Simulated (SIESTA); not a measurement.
# RuW under changes of volume

One of the cells (14.791 Å³/atom); the others are scaled copies at fixed shape and fractional positions:

```xyz
2
Lattice="2.7668 0.0000 0.0000 -1.3834 2.3961 0.0000 0.0000 0.0000 4.4622" Properties=species:S:1:pos:R:3 pbc="T T T"
W     1.3834    0.7987    0.0000
Ru    0.0000    0.0000    2.2311
```

The cell comes from a database or a generator and needn't be the stable form of this composition.

* Program: SIESTA 5.4.2
* Functional: LDA
* Potentials or basis: PseudoDojo 0.4 standard (LDA files)
* Basis: DZP (energy shift 0.003 Ry; two zetas on semicore shells)
* Grid cutoff: 800 Ry
* Energy shift: 0.003 Ry
* k mesh: 11 × 11 × 6
* Occupations: fermi-dirac, width 0.05 eV
* Spin: no spin polarisation

```tsv
volume (Å³/atom)	energy over the lowest point (meV/atom)	pressure (GPa)
13.904	?	?
14.200	4.14	6.0
14.496	0.00	-1.4
14.791	8.80	-7.9
15.087	29.07	-13.8
15.383	59.52	-19.0
15.679	99.09	-23.6
```

What does the run at 13.904 Å³/atom give?

Energy over the lowest point 22.70 meV/atom; pressure 14.2 GPa.

Worked out: A Birch-Murnaghan fit of order 3 (a polynomial in V^(-2/3)) to the other rows has its minimum at 14.44 Å³/atom with B0 = V·E''(V) = 349 GPa and B' = 4.8 at fixed shape and positions, which overstates the stiffness. It gives 22.82 meV/atom at 13.904 Å³/atom, against the run's 22.70, and -dE/dV = 14.4 GPa, against 14.2.

Energies are extrapolated to zero smearing.

Caveats: short orbitals over semicore shells can move pressures by several GPa; the basis of atomic orbitals isn't converged, which shifts pressures, moduli and gaps.

Timing: 7 timed runs behind this (LDA single point; inputs of 2 atoms) took 65 to 78 s of wall time each (median 72 s), on one thread of AMD EPYC 9R45 (Zen 5). Launch command of the longest: `siesta < RuW.fdf > RuW.out 2>&1`. The hosts were shared with other jobs, which can slow a run.
